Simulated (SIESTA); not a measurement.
CaHCl under changes of volume

One of the cells (16.958 Å³/atom); the others are scaled copies at fixed shape and fractional positions:

```
Ca Cl H
1.0
     3.85100    0.00000    0.00000
     0.00000    3.85100    0.00000
     0.00000    0.00000    6.86100
Ca Cl H
2 2 2
Direct
  0.50000 0.00000 0.85400
  0.00000 0.50000 0.14600
  0.50000 0.00000 0.30500
  0.00000 0.50000 0.69500
  0.50000 0.50000 0.00000
  0.00000 0.00000 0.00000
```

* Program: SIESTA 5.4.2
* Functional: LDA
* Potentials or basis: PseudoDojo 0.4 standard (LDA files)
* Basis: DZP (energy shift 0.003 Ry; two zetas on semicore shells; d shell added on Ca)
* Grid cutoff: 800 Ry
* Energy shift: 0.003 Ry
* k mesh: 5 × 5 × 3
* Occupations: fermi-dirac, width 0.05 eV
* Spin: no spin polarisation

| volume (Å³/atom) | energy over the lowest point (meV/atom) | pressure (GPa) | gap on the mesh (eV) | largest force (eV/Å) |
| --- | --- | --- | --- | --- |
| 15.941 | 5.40 | 2.4 | 4.23 | 1.325 |
| 16.280 | 1.52 | 1.3 | 4.28 | 1.241 |
| 16.619 | 0.00 | 0.2 | 4.31 | 1.162 |
| 16.958 | 0.57 | -0.7 | 4.35 | 1.085 |
| 17.298 | 3.06 | -1.6 | 4.38 | 1.013 |
| 17.637 | ? | ? | ? | ? |
| 17.976 | 13.01 | -3.1 | 4.42 | 0.878 |

**Question.** What does the run at 17.637 Å³/atom give?

**Answer.** Energy over the lowest point 7.26 meV/atom; pressure -2.4 GPa; gap on the mesh 4.40 eV; largest force 0.944 eV/Å.

Worked out: A Birch-Murnaghan fit of order 3 (a polynomial in V^(-2/3)) to the other rows has its minimum at 16.69 Å³/atom with B0 = V·E''(V) = 48 GPa and B' = 4.1 at fixed shape and positions, which overstates the stiffness. It gives 7.26 meV/atom at 17.637 Å³/atom, against the run's 7.26, and -dE/dV = -2.4 GPa, against -2.4. 

Energies are extrapolated to zero smearing.

Caveats: an odd mesh through Γ misses points on the zone boundary, where band edges often lie; the basis of atomic orbitals isn't converged, which shifts pressures, moduli and gaps; forces of over 1 eV/Å show positions far from the minimum, so gaps and moduli don't describe the material at rest (some runs).

Cost: 7 timed runs behind this (LDA single point; inputs of 6 atoms) took 92 s to 1.8 min of wall time each (median 1.7 min), on one thread of Arm Neoverse V1. Launch command of the longest: `siesta CaHCl.fdf > CaHCl.out 2>&1`. The hosts were shared with other jobs, which can slow a run.
